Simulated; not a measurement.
# C₆H₅Br: one molecule under many settings

How do the results and run time of C₆H₅Br respond when the settings are drawn wide?

Method: the settings change from run to run; program: unnamed code, Gaussian basis.

## (1) The molecule

The structure was relaxed beforehand with PBE0-D4 in a triple-zeta def2 set.

12 atoms, charge 0, spin multiplicity 1.

Atoms are counted from 1 here; the program's logs count them from 0.

Bond lengths: Br1–C2 1.889 Å, C2–C3 1.385 Å, C2–C7 1.385 Å, C3–C4 1.387 Å, C3–H8 1.082 Å, C4–C5 1.387 Å, C4–H9 1.084 Å, C5–C6 1.387 Å, C5–H10 1.083 Å, C6–C7 1.387 Å, C6–H11 1.084 Å, C7–H12 1.082 Å. Angles: Br1–C2–C3 119.3°, Br1–C2–C7 119.3°, C3–C2–C7 121.4°, C2–C3–C4 119.0°, C2–C3–H8 120.2°, C4–C3–H8 120.8°, C3–C4–C5 120.5°, C3–C4–H9 119.4°, C5–C4–H9 120.2°, C4–C5–C6 119.8°, C4–C5–H10 120.1°, C6–C5–H10 120.1°, C5–C6–C7 120.5°, C5–C6–H11 120.2°, C7–C6–H11 119.4°, C2–C7–C6 119.0°, C2–C7–H12 120.2°, C6–C7–H12 120.8°.

Geometry (Å):

```
Br   -0.06986   -3.18261   -0.31192
C    -0.02473   -1.30325   -0.12578
C    -0.85674   -0.69299    0.79837
C    -0.81790    0.68714    0.92921
C     0.04120    1.44341    0.14624
C     0.86706    0.81537   -0.77385
C     0.83966   -0.56390   -0.91628
H    -1.52480   -1.28944    1.40624
H    -1.46641    1.17088    1.65051
H     0.06707    2.52130    0.25299
H     1.54118    1.39975   -1.38939
H     1.48147   -1.06066   -1.63243
```

## (2) B3LYP/def2-TZVPD

The input, in.yaml:

```yaml
crystal:
  periodic: [false, false, false]
  atoms:
    - {symbol: Br, position_ang: [-0.069860, -3.182605, -0.311922]}
    - {symbol: C, position_ang: [-0.024726, -1.303251, -0.125778]}
    - {symbol: C, position_ang: [-0.856738, -0.692992, 0.798370]}
    - {symbol: C, position_ang: [-0.817905, 0.687144, 0.929214]}
    - {symbol: C, position_ang: [0.041202, 1.443413, 0.146241]}
    - {symbol: C, position_ang: [0.867056, 0.815365, -0.773855]}
    - {symbol: C, position_ang: [0.839664, -0.563898, -0.916284]}
    - {symbol: H, position_ang: [-1.524801, -1.289437, 1.406240]}
    - {symbol: H, position_ang: [-1.466413, 1.170876, 1.650510]}
    - {symbol: H, position_ang: [0.067071, 2.521298, 0.252988]}
    - {symbol: H, position_ang: [1.541177, 1.399747, -1.389393]}
    - {symbol: H, position_ang: [1.481474, -1.060660, -1.632430]}
basis:
  gaussian: {orbitals: def2-TZVPD}
hamiltonian: {xc: {name: B3LYP}}
output: {forces: true}
```

Run with:

```sh
$ dft run in.yaml --threads 2 --pin off --events-out ev --progress --plain --max-ram 22528MiB --backend cuda --devices 0, --max-vram 18GiB
```

Log (excerpt; [...] marks lines left out):

```text
Functional definition: B3LYP
  name "B3LYP"
  cite "Stephens, Devlin, Chabalowski & Frisch, J. Phys. Chem. 98, 11623 (1994) doi:10.1021/j100096a001"
  cite "Becke, Phys. Rev. A 38, 3098 (1988) doi:10.1103/PhysRevA.38.3098"
  cite "Lee, Yang & Parr, Phys. Rev. B 37, 785 (1988) doi:10.1103/PhysRevB.37.785"
  cite "Vosko, Wilk & Nusair, Can. J. Phys. 58, 1200 (1980) doi:10.1139/p80-159"
[...]
1755 factors; their error is unknown
[...]
mean field -76352.92116941 eV, -2805.9180991070 hartree, gradient 1.4e-5 eV, S^2 0.000000; 0 other end points of the search recorded, 0 dependent functions left out
[...]
reference -76352.92148804 eV, -2805.9181108166 hartree; 38, 38 occupied and 286, 286 virtual orbitals, 1755 factors
Total energy: -76352.92148804 eV, -2805.9181108166 hartree
Atom 0 at    -0.069860    -3.182605    -0.311922 Å, force    -0.011231    -0.469193    -0.046446 eV/Å
Atom 1 at    -0.024726    -1.303251    -0.125778 Å, force     0.004145     0.175574     0.017292 eV/Å
Atom 2 at    -0.856738    -0.692992     0.798370 Å, force    -0.123091    -0.095676     0.113830 eV/Å
Atom 3 at    -0.817905     0.687144     0.929214 Å, force    -0.139302     0.107933     0.155583 eV/Å
Atom 4 at     0.041202     1.443413     0.146241 Å, force     0.005339     0.227385     0.022398 eV/Å
Atom 5 at     0.867056     0.815365    -0.773855 Å, force     0.145137     0.129612    -0.131948 eV/Å
Atom 6 at     0.839664    -0.563898    -0.916284 Å, force     0.118897    -0.077260    -0.130875 eV/Å
Atom 7 at    -1.524801    -1.289437     1.406240 Å, force     0.022499     0.037083    -0.018447 eV/Å
Atom 8 at    -1.466413     1.170876     1.650510 Å, force     0.023099    -0.013982    -0.025231 eV/Å
Atom 9 at     0.067071     2.521298     0.252988 Å, force    -0.000894    -0.037675    -0.003728 eV/Å
Atom 10 at     1.541177     1.399747    -1.389393 Å, force    -0.023826    -0.017566     0.022155 eV/Å
Atom 11 at     1.481474    -1.060660    -1.632430 Å, force    -0.020774     0.033764     0.025417 eV/Å
Dipole moment:     0.008734     0.364073     0.036051 e Å
```

It took 2.3 s on 1 × H100 (card shared with other runs) with 2 threads of AMD EPYC 7R13, shared host; peak host memory 0.95 GiB.

Largest force 0.472 eV/Å, dipole 1.76 D.

## (3) rPW86-PBE/def2-SVPD

This run has charge +1, multiplicity 2, coordinates scaled by 1.12.

The input, in.yaml:

```yaml
crystal:
  periodic: [false, false, false]
  atoms:
    - {symbol: Br, position_ang: [-0.078244, -3.564518, -0.349353]}
    - {symbol: C, position_ang: [-0.027693, -1.459641, -0.140872]}
    - {symbol: C, position_ang: [-0.959547, -0.776151, 0.894175]}
    - {symbol: C, position_ang: [-0.916053, 0.769601, 1.040719]}
    - {symbol: C, position_ang: [0.046146, 1.616622, 0.163789]}
    - {symbol: C, position_ang: [0.971102, 0.913209, -0.866718]}
    - {symbol: C, position_ang: [0.940423, -0.631566, -1.026238]}
    - {symbol: H, position_ang: [-1.707777, -1.444169, 1.574989]}
    - {symbol: H, position_ang: [-1.642383, 1.311381, 1.848571]}
    - {symbol: H, position_ang: [0.075120, 2.823854, 0.283347]}
    - {symbol: H, position_ang: [1.726119, 1.567716, -1.556120]}
    - {symbol: H, position_ang: [1.659251, -1.187939, -1.828322]}
basis:
  gaussian: {orbitals: def2-SVPD}
total_charge: 1
magnetization: {spin_polarized: true, initial_magnetization: 1}
hamiltonian: {xc: {name: rPW86-PBE}}
```

Run with:

```sh
$ dft run in.yaml --threads 2 --pin off --events-out ev --progress --plain --max-ram 22528MiB --backend cpu
```

Log:

```text
Functional definition: rPW86-PBE
  name "rPW86-PBE"
  cite "Murray, Lee & Langreth, J. Chem. Theory Comput. 5, 2754 (2009) doi:10.1021/ct900365q"
  cite "Perdew, Burke & Ernzerhof, Phys. Rev. Lett. 77, 3865 (1996) doi:10.1103/PhysRevLett.77.3865"
  parent pbe
  exchange = rpw86_x
  correlation = pbe_c
1773 factors; their error is unknown
mean field evaluation 1: about -76331.5391 eV, gradient 6.8e1 eV
mean field evaluation 2: about -75597.7801 eV, gradient 3.1e2 eV
mean field evaluation 4: about -76333.5581 eV, gradient 6.5e1 eV
mean field evaluation 8: about -76361.9877 eV, gradient 5.2e0 eV
mean field evaluation 16: about -76362.0175 eV, gradient 1.6e-1 eV
mean field evaluation 32: about -76362.0177 eV, gradient 3.1e-4 eV
mean field evaluation 64: about -76361.9962 eV, gradient 2.0e-1 eV
mean field -76362.01772008 eV, -2806.2523911783 hartree, gradient 2.5e-6 eV, S^2 0.758261; 5 other end points of the search recorded, 0 dependent functions left out
reference -76362.01787111 eV, -2806.2523967284 hartree; 38, 37 occupied and 163, 164 virtual orbitals, 1773 factors
Total energy: -76362.01787111 eV, -2806.2523967284 hartree
```

Run time: 34 s. Hardware: 2 threads of AMD EPYC 7R13, shared host; peak memory 0.61 GiB.

⟨S²⟩ 0.758.

## (4) BHLYP/cc-pVDZ

This run has coordinates scaled by 1.05, D3(BJ) dispersion.

The input, in.yaml:

```yaml
crystal:
  periodic: [false, false, false]
  atoms:
    - {symbol: Br, position_ang: [-0.073353, -3.341735, -0.327518]}
    - {symbol: C, position_ang: [-0.025962, -1.368414, -0.132067]}
    - {symbol: C, position_ang: [-0.899575, -0.727641, 0.838289]}
    - {symbol: C, position_ang: [-0.858800, 0.721501, 0.975674]}
    - {symbol: C, position_ang: [0.043262, 1.515583, 0.153553]}
    - {symbol: C, position_ang: [0.910408, 0.856134, -0.812548]}
    - {symbol: C, position_ang: [0.881647, -0.592093, -0.962098]}
    - {symbol: H, position_ang: [-1.601041, -1.353908, 1.476552]}
    - {symbol: H, position_ang: [-1.539734, 1.229420, 1.733036]}
    - {symbol: H, position_ang: [0.070425, 2.647363, 0.265638]}
    - {symbol: H, position_ang: [1.618236, 1.469734, -1.458862]}
    - {symbol: H, position_ang: [1.555548, -1.113693, -1.714052]}
basis:
  gaussian: {orbitals: cc-pVDZ}
hamiltonian: {xc: {name: BHLYP}, dispersion: d3bj}
```

Launched as before.

Log:

```text
Functional definition: BHLYP
  name "BHLYP"
  cite "Becke, J. Chem. Phys. 98, 1372 (1993) doi:10.1063/1.464304"
  cite "Becke, Phys. Rev. A 38, 3098 (1988) doi:10.1103/PhysRevA.38.3098"
  cite "Lee, Yang & Parr, Phys. Rev. B 37, 785 (1988) doi:10.1103/PhysRevB.37.785"
  parameter a = 0.5
  exchange = (1 - a)*b88_x + a*exact_x
  correlation = lyp_c
1323 factors; integrals over basis functions are off by at most 1.1e-3 eV
mean field evaluation 1: about -76340.3370 eV, gradient 3.5e1 eV
mean field evaluation 2: about -76341.3148 eV, gradient 3.0e1 eV
mean field evaluation 4: about -76343.7219 eV, gradient 2.7e0 eV
mean field evaluation 8: about -76344.2308 eV, gradient 2.0e-1 eV
mean field evaluation 16: about -76344.2308 eV, gradient 4.9e-4 eV
mean field -76344.23084137 eV, -2805.5987354421 hartree, gradient 6.5e-5 eV, S^2 0.000000; 0 other end points of the search recorded, 0 dependent functions left out
reference -76344.23101506 eV, -2805.5987418250 hartree; 38, 38 occupied and 98, 98 virtual orbitals, 1323 factors
Total energy: -76344.71708692 eV, -2805.6166046363 hartree
```

It took 3.5 s on 2 threads of AMD EPYC 7R13, shared host; peak memory 0.43 GiB.

## (5) CAM-B3LYP/x2c-TZVPPall

Options: atoms shaken by 0.03 Å, high accuracy.

The input, in.yaml:

```yaml
crystal:
  periodic: [false, false, false]
  atoms:
    - {symbol: Br, position_ang: [-0.062991, -3.197396, -0.264808]}
    - {symbol: C, position_ang: [-0.053943, -1.356850, -0.145783]}
    - {symbol: C, position_ang: [-0.892286, -0.716661, 0.740918]}
    - {symbol: C, position_ang: [-0.800926, 0.692240, 0.876897]}
    - {symbol: C, position_ang: [0.081658, 1.474948, 0.135594]}
    - {symbol: C, position_ang: [0.886478, 0.768367, -0.790480]}
    - {symbol: C, position_ang: [0.842761, -0.595979, -0.901035]}
    - {symbol: H, position_ang: [-1.519783, -1.244227, 1.410717]}
    - {symbol: H, position_ang: [-1.422491, 1.187429, 1.621750]}
    - {symbol: H, position_ang: [0.023028, 2.552638, 0.240628]}
    - {symbol: H, position_ang: [1.543505, 1.370059, -1.379559]}
    - {symbol: H, position_ang: [1.455499, -1.107797, -1.662811]}
basis:
  gaussian: {orbitals: x2c-TZVPPall}
hamiltonian: {xc: {name: CAM-B3LYP}}
accuracy: high
```

Run with:

```sh
$ dft run in.yaml --threads 2 --pin off --events-out ev --progress --plain --max-ram 22528MiB --backend cuda --devices 0, --max-vram 18GiB
```

Log (excerpt; [...] marks lines left out):

```text
Functional definition: CAM-B3LYP
  name "CAM-B3LYP"
  cite "Yanai, Tew & Handy, Chem. Phys. Lett. 393, 51 (2004) doi:10.1016/j.cplett.2004.06.011"
  cite "Iikura, Tsuneda, Yanai & Hirao, J. Chem. Phys. 115, 3540 (2001) doi:10.1063/1.1383587"
  cite "Becke, Phys. Rev. A 38, 3098 (1988) doi:10.1103/PhysRevA.38.3098"
  cite "Lee, Yang & Parr, Phys. Rev. B 37, 785 (1988) doi:10.1103/PhysRevB.37.785"
  cite "Vosko, Wilk & Nusair, Can. J. Phys. 58, 1200 (1980) doi:10.1139/p80-159"
[...]
  # Exact exchange under (alpha + beta erf(omega r))/r, Becke's under what is left of 1/r.
[...]
5257 factors; integrals over basis functions are off by at most 5.1e-8 eV
652 factors; integrals over basis functions are off by at most 1.8e-9 eV
[...]
mean field -77228.73010639 eV, -2838.1034838964 hartree, gradient 1.9e-8 eV, S^2 0.000000; 0 other end points of the search recorded, 0 dependent functions left out
reference -77228.73012779 eV, -2838.1034846827 hartree; 38, 38 occupied and 266, 266 virtual orbitals, 5257 factors
Total energy: -77228.73012779 eV, -2838.1034846827 hartree
Relativity: scalar
```

It took 9.6 s on 1 × H100 (card shared with other runs) with 2 threads of AMD EPYC 7R13, shared host; peak host memory 1.4 GiB.

## (6) revPBE0/def2-TZVPD

Options: atoms shaken by 0.15 Å, a point charge of 0.50 e beside it.

The input, in.yaml:

```yaml
crystal:
  periodic: [false, false, false]
  atoms:
    - {symbol: Br, position_ang: [0.133527, -3.128893, -0.430743]}
    - {symbol: C, position_ang: [-0.053129, -1.106130, -0.018333]}
    - {symbol: C, position_ang: [-1.069502, -0.670549, 0.647913]}
    - {symbol: C, position_ang: [-0.746599, 0.748884, 1.043777]}
    - {symbol: C, position_ang: [-0.229109, 1.228701, 0.275049]}
    - {symbol: C, position_ang: [0.928444, 0.864410, -0.949032]}
    - {symbol: C, position_ang: [0.974575, -0.611101, -0.909406]}
    - {symbol: H, position_ang: [-1.774676, -1.356640, 1.719689]}
    - {symbol: H, position_ang: [-1.345420, 1.052426, 1.670620]}
    - {symbol: H, position_ang: [0.282905, 2.541257, 0.352607]}
    - {symbol: H, position_ang: [1.485594, 1.379970, -1.367137]}
    - {symbol: H, position_ang: [1.798046, -0.863145, -1.549734]}
basis:
  gaussian: {orbitals: def2-TZVPD, point_charges: [{charge: 0.50, position_ang: [5.133, 0.695, -0.371]}]}
hamiltonian: {xc: {name: revPBE0}}
output: {forces: true}
```

Launched as before.

Log (excerpt; [...] marks lines left out):

```text
Functional definition: revPBE0
  name "revPBE0"
  cite "Zhang & Yang, Phys. Rev. Lett. 80, 890 (1998) doi:10.1103/PhysRevLett.80.890"
  cite "Adamo & Barone, J. Chem. Phys. 110, 6158 (1999) doi:10.1063/1.478522"
  cite "Perdew, Burke & Ernzerhof, Phys. Rev. Lett. 77, 3865 (1996) doi:10.1103/PhysRevLett.77.3865"
[...]
1771 factors; their error is unknown
[...]
mean field -76330.90044578 eV, -2805.1088524398 hartree, gradient 1.3e-5 eV, S^2 0.000000; 0 other end points of the search recorded, 0 dependent functions left out
[...]
reference -76330.90050563 eV, -2805.1088546392 hartree; 38, 38 occupied and 286, 286 virtual orbitals, 1771 factors
Total energy: -76330.90050563 eV, -2805.1088546392 hartree
Atom 0 at     0.133527    -3.128893    -0.430743 Å, force    -0.570968     0.656311     0.686329 eV/Å
Atom 1 at    -0.053129    -1.106130    -0.018333 Å, force     3.090604    -6.615375    -4.424402 eV/Å
Atom 2 at    -1.069502    -0.670549     0.647913 Å, force    -1.977401    -0.699926     6.916456 eV/Å
Atom 3 at    -0.746599     0.748884     1.043777 Å, force   -16.367898   -21.814163    18.863637 eV/Å
Atom 4 at    -0.229109     1.228701     0.275049 Å, force    26.898324    25.580145   -30.410414 eV/Å
Atom 5 at     0.928444     0.864410    -0.949032 Å, force   -13.730174   -14.875062    11.477208 eV/Å
Atom 6 at     0.974575    -0.611101    -0.909406 Å, force    -0.722142     8.232088     0.504755 eV/Å
Atom 7 at    -1.774676    -1.356640     1.719689 Å, force     2.178696     1.830631    -4.176904 eV/Å
Atom 8 at    -1.345420     1.052426     1.670620 Å, force    -5.322891     3.514844     7.104195 eV/Å
Atom 9 at     0.282905     2.541257     0.352607 Å, force    -2.332573    -3.135786     0.338539 eV/Å
Atom 10 at     1.485594     1.379970    -1.367137 Å, force     8.996767     9.510581    -7.092729 eV/Å
Atom 11 at     1.798046    -0.863145    -1.549734 Å, force    -0.141285    -2.169106     0.182905 eV/Å
Dipole moment:    -0.139150     0.396573     0.155110 e Å
```

Wall time 3.6 s (1 × H100 (card shared with other runs) with 2 threads of AMD EPYC 7R13, shared host); peak host memory 0.97 GiB.

Largest force 47.986 eV/Å, dipole 2.15 D.

[end of part 1 of 2]
